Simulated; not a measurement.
# CH₅B₂N: single points with varied inputs, part 2 of 2

Gaussian basis; the settings change from run to run.

## Step 6: wB97M-V/STO-3G

Options: charge +1, multiplicity 2, restricted open-shell orbitals, high accuracy, the search for lower states set to off.

in.yaml reads:

```yaml
crystal:
  periodic: [false, false, false]
  atoms:
    - {symbol: B, position_ang: [0.775211, 1.325837, -0.905027]}
    - {symbol: C, position_ang: [-0.183316, 0.095422, -0.846153]}
    - {symbol: N, position_ang: [-0.355022, -0.552482, 0.218926]}
    - {symbol: B, position_ang: [-0.515803, -1.223309, 1.370147]}
    - {symbol: H, position_ang: [0.932480, 1.916178, -1.931481]}
    - {symbol: H, position_ang: [1.341331, 1.656991, 0.090719]}
    - {symbol: H, position_ang: [-0.733352, -0.241557, -1.734098]}
    - {symbol: H, position_ang: [0.213972, -2.143313, 1.603737]}
    - {symbol: H, position_ang: [-1.387000, -0.879868, 2.116230]}
basis:
  gaussian: {orbitals: STO-3G}
total_charge: 1
magnetization: {spin_polarized: false, initial_magnetization: 1}
hamiltonian: {xc: {name: wB97M-V}}
accuracy: high
scf: {lower_state_search: off}
output: {forces: true}
```

Started as:

```bash
$ dft run in.yaml --threads 2 --pin off --events-out ev --progress --plain --max-ram 4352MiB
```

The log of the run:

```text
Functional definition: wB97M-V
  name "wB97M-V"
  cite "Mardirossian & Head-Gordon, J. Chem. Phys. 144, 214110 (2016) doi:10.1063/1.4952647"
  cite "Becke, J. Chem. Phys. 107, 8554 (1997) doi:10.1063/1.475007"
  cite "Vydrov & Van Voorhis, J. Chem. Phys. 133, 244103 (2010) doi:10.1063/1.3521275"
  # Of w^i u^j: cxij and so on, Table III.
  parameter omega = 0.3/bohr
  parameter cx = 0.15
  parameter cx01 = 1.007
  parameter cx10 = 0.259
  parameter css00 = 0.443
  parameter css04 = -1.437
  parameter css10 = -4.535
  parameter css20 = -3.390
  parameter css43 = 4.278
  parameter cos00 = 1.000
  parameter cos10 = 1.358
  parameter cos20 = 2.924
  parameter cos21 = -8.812
  parameter cos60 = -1.390
  parameter cos61 = 9.142
  parameter b = 6.0
  parameter c = 0.01
  gx(w, u) = 1 - cx + cx01*u + cx10*w
  gss(w, u) = css00 + css04*u^4 + css10*w + css20*w^2 + css43*w^4*u^3
  gos(w, u) = cos00 + cos10*w + (cos20 + cos21*u)*w^2 + (cos60 + cos61*u)*w^6
  exchange = spin_sum(e_x_unif_sr(omega)*gx(b97_w, b97_u_x)) + cx*exact_x_sr(omega) + exact_x_lr(omega)
  correlation = spin_sum(e_c_pw_mod_same_spin*gss(b97_w, b97_u_same))
      + integral(e_c_pw_mod_opposite_spin*gos(b97_w_opposite, b97_u_opposite)) + vv10(b, c)
these checks for a lower state are left out or cut short: stability, starts, cluster_reference, orbital_swaps, neighbouring_geometries, increment
486 factors; integrals over basis functions are off by at most 2.1e-8 eV
210 factors; integrals over basis functions are off by at most 1.1e-9 eV
mean field evaluation 1: about -3899.0751 eV, gradient 2.2e1 eV
mean field evaluation 2: about -3898.9840 eV, gradient 2.2e1 eV
mean field evaluation 4: about -3900.9604 eV, gradient 2.4e0 eV
mean field evaluation 8: about -3901.0042 eV, gradient 6.5e-2 eV
mean field evaluation 16: about -3901.0043 eV, gradient 3.7e-5 eV
mean field -3901.00431622 eV, -143.3592644252 hartree, gradient 7.0e-8 eV, S^2 0.750000; 0 other end points of the search recorded, 0 dependent functions left out
the calculation of the forces begins
reference -3901.00431932 eV, -143.3592645393 hartree; 14, 13 occupied and 11, 12 virtual orbitals, 486 factors
Total energy: -3901.00431932 eV, -143.3592645393 hartree
Atom 0 at     0.775211     1.325837    -0.905027 Å, force     2.083428     2.613904     0.018252 eV/Å
Atom 1 at    -0.183316     0.095422    -0.846153 Å, force    -0.635482    -0.868327     0.146439 eV/Å
Atom 2 at    -0.355022    -0.552482     0.218926 Å, force     0.683966     2.777438    -4.705194 eV/Å
Atom 3 at    -0.515803    -1.223309     1.370147 Å, force    -0.869103    -3.602309     6.166978 eV/Å
Atom 4 at     0.932480     1.916178    -1.931481 Å, force    -0.335595    -0.575706     0.399227 eV/Å
Atom 5 at     1.341331     1.656991     0.090719 Å, force    -0.410212    -0.356974    -0.406626 eV/Å
Atom 6 at    -0.733352    -0.241557    -1.734098 Å, force    -0.599263    -0.311085    -1.078773 eV/Å
Atom 7 at     0.213972    -2.143313     1.603737 Å, force    -0.308700     0.440134    -0.156552 eV/Å
Atom 8 at    -1.387000    -0.879868     2.116230 Å, force     0.390960    -0.117075    -0.383752 eV/Å
Dipole moment:    -0.117828    -0.071750    -0.190650 e Å
Checks for a lower state left out: stability, starts, cluster_reference, orbital_swaps, neighbouring_geometries, increment
```

Wall time 21 s (2 threads of Arm Neoverse V1, shared host).

Largest force 7.195 eV/Å.

## Step 7: B2PLYP/6-31G*

This run has high accuracy, the search for lower states set to off.

Edit in.yaml of step 6 so:

```diff
@@ -13,6 +13,4 @@
 basis:
-  gaussian: {orbitals: STO-3G}
-total_charge: 1
-magnetization: {spin_polarized: false, initial_magnetization: 1}
-hamiltonian: {xc: {name: wB97M-V}}
+  gaussian: {orbitals: "6-31G*"}
+hamiltonian: {xc: {name: B2PLYP}}
 accuracy: high
```

Launched as before.

The log of the run:

```text
Functional definition: B2PLYP
  name "B2PLYP"
  cite "Grimme, J. Chem. Phys. 124, 034108 (2006) doi:10.1063/1.2148954"
  cite "Becke, Phys. Rev. A 38, 3098 (1988) doi:10.1103/PhysRevA.38.3098"
  cite "Lee, Yang & Parr, Phys. Rev. B 37, 785 (1988) doi:10.1103/PhysRevB.37.785"
  parameter a = 0.53
  parameter c = 0.27
  exchange = (1 - a)*b88_x + a*exact_x
  correlation = (1 - c)*lyp_c + c*(mp2_os + mp2_ss)
these checks for a lower state are left out or cut short: starts, cluster_reference, orbital_swaps, neighbouring_geometries, increment
1599 factors; integrals over basis functions are off by at most 3.0e-9 eV
mean field evaluation 1: about -3949.2359 eV, gradient 3.0e1 eV
mean field evaluation 2: about -3949.2344 eV, gradient 3.0e1 eV
mean field evaluation 4: about -3951.3062 eV, gradient 4.4e0 eV
mean field evaluation 8: about -3951.3515 eV, gradient 1.0e-1 eV
mean field evaluation 16: about -3951.3515 eV, gradient 1.2e-5 eV
mean field -3951.35154266 eV, -145.2094908704 hartree, gradient 7.1e-8 eV, S^2 0.000000; 0 other end points of the search recorded, 0 dependent functions left out
4 core orbitals not correlated: weight in the atoms' cores, before any rotation towards them, 1.000 or more for the frozen orbitals, at most 0.000 for the correlated occupied ones
reference -3951.35156797 eV, -145.2094918007 hartree; 10, 10 occupied and 56, 56 virtual orbitals, 1599 factors
second order -14.71816526 eV of doubles, -0.00000000 eV of singles
the calculation of the forces begins
Total energy: -3955.32547259 eV, -145.3555301019 hartree
Atom 0 at     0.775211     1.325837    -0.905027 Å, force     0.130212     0.172309    -0.022196 eV/Å
Atom 1 at    -0.183316     0.095422    -0.846153 Å, force     0.002679     0.304596    -0.744315 eV/Å
Atom 2 at    -0.355022    -0.552482     0.218926 Å, force    -0.052948    -0.184240     0.292085 eV/Å
Atom 3 at    -0.515803    -1.223309     1.370147 Å, force    -0.078792    -0.316460     0.535958 eV/Å
Atom 4 at     0.932480     1.916178    -1.931481 Å, force     0.003159    -0.016191     0.057059 eV/Å
Atom 5 at     1.341331     1.656991     0.090719 Å, force    -0.010221     0.006333    -0.052426 eV/Å
Atom 6 at    -0.733352    -0.241557    -1.734098 Å, force    -0.000310     0.011165    -0.030003 eV/Å
Atom 7 at     0.213972    -2.143313     1.603737 Å, force    -0.040548     0.045652    -0.003961 eV/Å
Atom 8 at    -1.387000    -0.879868     2.116230 Å, force     0.046770    -0.023163    -0.032202 eV/Å
Dipole moment:    -0.002199     0.118757    -0.299231 e Å
Checks for a lower state left out: starts, cluster_reference, orbital_swaps, neighbouring_geometries, increment
```

Run time: 9 s. Hardware: 2 threads of Arm Neoverse V1, shared host.

Largest force 0.804 eV/Å, dipole 1.55 D.

## Step 8: B2PLYP/cc-pVTZ-DK

Options: charge -1, multiplicity 2, density fitting with cc-pVTZ-jkfit.

Edit in.yaml of step 7 so:

```diff
@@ -13,6 +13,5 @@
 basis:
-  gaussian: {orbitals: "6-31G*"}
+  gaussian: {orbitals: cc-pVTZ-DK, fitting: {mean_field: cc-pVTZ-jkfit}}
+total_charge: -1
+magnetization: {spin_polarized: true, initial_magnetization: 1}
 hamiltonian: {xc: {name: B2PLYP}}
-accuracy: high
-scf: {lower_state_search: off}
-output: {forces: true}
```

Same command.

The log of the run:

```text
Functional definition: B2PLYP
  name "B2PLYP"
  cite "Grimme, J. Chem. Phys. 124, 034108 (2006) doi:10.1063/1.2148954"
  cite "Becke, Phys. Rev. A 38, 3098 (1988) doi:10.1103/PhysRevA.38.3098"
  cite "Lee, Yang & Parr, Phys. Rev. B 37, 785 (1988) doi:10.1103/PhysRevB.37.785"
  parameter a = 0.53
  parameter c = 0.27
  exchange = (1 - a)*b88_x + a*exact_x
  correlation = (1 - c)*lyp_c + c*(mp2_os + mp2_ss)
466 factors; integrals over basis functions are off by at most 7.0e-1 eV
mean field evaluation 1: about -3953.7134 eV, gradient 1.4e1 eV
mean field evaluation 2: about -3953.7141 eV, gradient 1.4e1 eV
mean field evaluation 4: about -3954.9409 eV, gradient 2.9e0 eV
mean field evaluation 8: about -3954.9867 eV, gradient 1.0e-1 eV
mean field evaluation 16: about -3954.9870 eV, gradient 1.1e-3 eV
mean field -3954.98700136 eV, -145.3430915136 hartree, gradient 1.7e-6 eV, S^2 0.773250; 0 other end points of the search recorded, 0 dependent functions left out
4 core orbitals not correlated: weight in the atoms' cores, before any rotation towards them, 1.000 or more for the frozen orbitals, at most 0.000 for the correlated occupied ones
reference -3954.98717668 eV, -145.3430979564 hartree; 11, 10 occupied and 175, 176 virtual orbitals, 466 factors
second order -19.62958787 eV of doubles, -0.00000000 eV of singles
Total energy: -3960.28716540 eV, -145.5378689496 hartree
Relativity: scalar
```

Wall time 4.7 s (2 threads of Arm Neoverse V1, shared host); peak memory 0.28 GiB.

⟨S²⟩ 0.773.

## Step 9: PBE0/def2-TZVP

Options: charge -1, multiplicity 2, D3(BJ) dispersion.

Edit in.yaml of step 8 so:

```diff
@@ -13,5 +13,5 @@
 basis:
-  gaussian: {orbitals: cc-pVTZ-DK, fitting: {mean_field: cc-pVTZ-jkfit}}
+  gaussian: {orbitals: def2-TZVP}
 total_charge: -1
 magnetization: {spin_polarized: true, initial_magnetization: 1}
-hamiltonian: {xc: {name: B2PLYP}}
+hamiltonian: {xc: {name: PBE0}, dispersion: d3bj}
```

Same command.

The log of the run:

```text
Functional definition: PBE0
  name "PBE0"
  cite "Adamo & Barone, J. Chem. Phys. 110, 6158 (1999) doi:10.1063/1.478522"
  cite "Perdew, Burke & Ernzerhof, Phys. Rev. Lett. 77, 3865 (1996) doi:10.1103/PhysRevLett.77.3865"
  parent pbe
  parameter a = 0.25
  parameter kappa = 0.804
  parameter beta = 0.06672455060314922
  exchange = (1 - a)*pbe_x(kappa = kappa, mu = beta*pi^2/3) + a*exact_x
  correlation = pbe_c(beta = beta)
893 factors; their error is unknown
mean field evaluation 1: about -3955.2986 eV, gradient 1.9e1 eV
mean field evaluation 2: about -3955.7265 eV, gradient 1.7e1 eV
mean field evaluation 4: about -3957.3549 eV, gradient 1.6e0 eV
mean field evaluation 8: about -3957.3706 eV, gradient 9.6e-2 eV
mean field evaluation 16: about -3957.3730 eV, gradient 3.6e-4 eV
mean field -3957.37296321 eV, -145.4307739941 hartree, gradient 7.4e-5 eV, S^2 0.761286; 0 other end points of the search recorded, 0 dependent functions left out
reference -3957.37300089 eV, -145.4307753789 hartree; 15, 14 occupied and 139, 140 virtual orbitals, 893 factors
Total energy: -3957.49259232 eV, -145.4351702831 hartree
```

Wall time 3.5 s (2 threads of Arm Neoverse V1, shared host); peak memory 0.32 GiB.

⟨S²⟩ 0.761.

## Step 10: r2SCAN50/def2-TZVP

This run has charge -1, multiplicity 2.

Edit in.yaml of step 9 so:

```diff
@@ -16,2 +16,2 @@
 magnetization: {spin_polarized: true, initial_magnetization: 1}
-hamiltonian: {xc: {name: PBE0}, dispersion: d3bj}
+hamiltonian: {xc: {name: r2SCAN50}}
```

Launched as before.

The log of the run:

```text
Functional definition: r2SCAN50
  name "r2SCAN50"
  cite "Bursch, Neugebauer, Ehlert & Grimme, J. Chem. Phys. 156, 134105 (2022) doi:10.1063/5.0086040"
  cite "Furness, Kaplan, Ning, Perdew & Sun, J. Phys. Chem. Lett. 11, 8208 (2020) doi:10.1021/acs.jpclett.0c02405"
  cite "Furness, Kaplan, Ning, Perdew & Sun, J. Phys. Chem. Lett. 11, 9248 (2020) doi:10.1021/acs.jpclett.0c03077"
  parent r2scan
  parameter a = 0.5
  parameter k0 = 0.174
  parameter k1 = 0.065
  parameter a1 = 4.9479
  exchange = (1 - a)*r2scan_x(k0 = k0, k1 = k1, a1 = a1) + a*exact_x
  correlation = r2scan_c
1028 factors; their error is unknown
mean field evaluation 1: about -3957.9493 eV, gradient 1.4e1 eV
mean field evaluation 2: about -3958.8576 eV, gradient 8.6e0 eV
mean field evaluation 4: about -3959.2285 eV, gradient 1.3e0 eV
mean field evaluation 8: about -3959.2465 eV, gradient 1.1e-1 eV
mean field evaluation 16: about -3959.2672 eV, gradient 3.3e-3 eV
mean field -3959.26723483 eV, -145.5003871921 hartree, gradient 2.7e-5 eV, S^2 0.782060; 0 other end points of the search recorded, 0 dependent functions left out
reference -3959.26724553 eV, -145.5003875856 hartree; 15, 14 occupied and 139, 140 virtual orbitals, 1028 factors
Total energy: -3959.26724553 eV, -145.5003875856 hartree
```

Run time: 7 s. Hardware: 2 threads of Arm Neoverse V1, shared host; peak memory 0.38 GiB.

⟨S²⟩ 0.782.

## Step 11: The runs in one table

| level | charge | multiplicity | geometry | functions | energy (eV) | time |
| --- | --- | --- | --- | --- | --- | --- |
| revPBE0/cc-pVDZ | 0 | 1 | relaxed | 81 | -3958.844 | 4 s |
| B3LYP5/x2c-TZVPPall | 0 | 3 | relaxed, point charge | 194 | -3956.632 | 4 s |
| PBE0-DH/x2c-TZVPPall | 0 | 1 | relaxed | 194 | -3957.899 | 4.2 s |
| SVWN5/STO-3G | 0 | 1 | relaxed | 25 | -3872.045 | 1.4 s |
| wB97M-V/STO-3G | 1 | 2 | relaxed | 25 | -3901.004 | 21 s |
| B2PLYP/6-31G* | 0 | 1 | relaxed | 70 | -3955.325 | 9 s |
| B2PLYP/cc-pVTZ-DK | -1 | 2 | relaxed | 190 | -3960.287 | 4.7 s |
| PBE0/def2-TZVP | -1 | 2 | relaxed | 154 | -3957.493 | 3.5 s |
| r2SCAN50/def2-TZVP | -1 | 2 | relaxed | 154 | -3959.267 | 7 s |

## Step 12: What came out

This closing draws on all 2 parts.

| quantity | value |
| --- | --- |
| runs | 9 |
| quickest | SVWN5/STO-3G, 1.4 s |
| slowest | wB97M-V/STO-3G, 21 s |
| spread of total energies, same state and geometry | 86.8 eV |
| dipole, same state and geometry | 1.19 to 1.55 D |

Run time spans a factor of 15, from SVWN5/STO-3G to wB97M-V/STO-3G. The jobs differ in tasks and options as well as level. The totals spread over 87 eV; they can't be compared across methods or bases. At the PBE0-D4/def2-TZVP geometry and in the same state, runs without warnings or point charges leave forces up to 4.15 eV/Å (SVWN5/STO-3G). At that geometry and state the dipole changes by 30 % between the lowest and highest value.
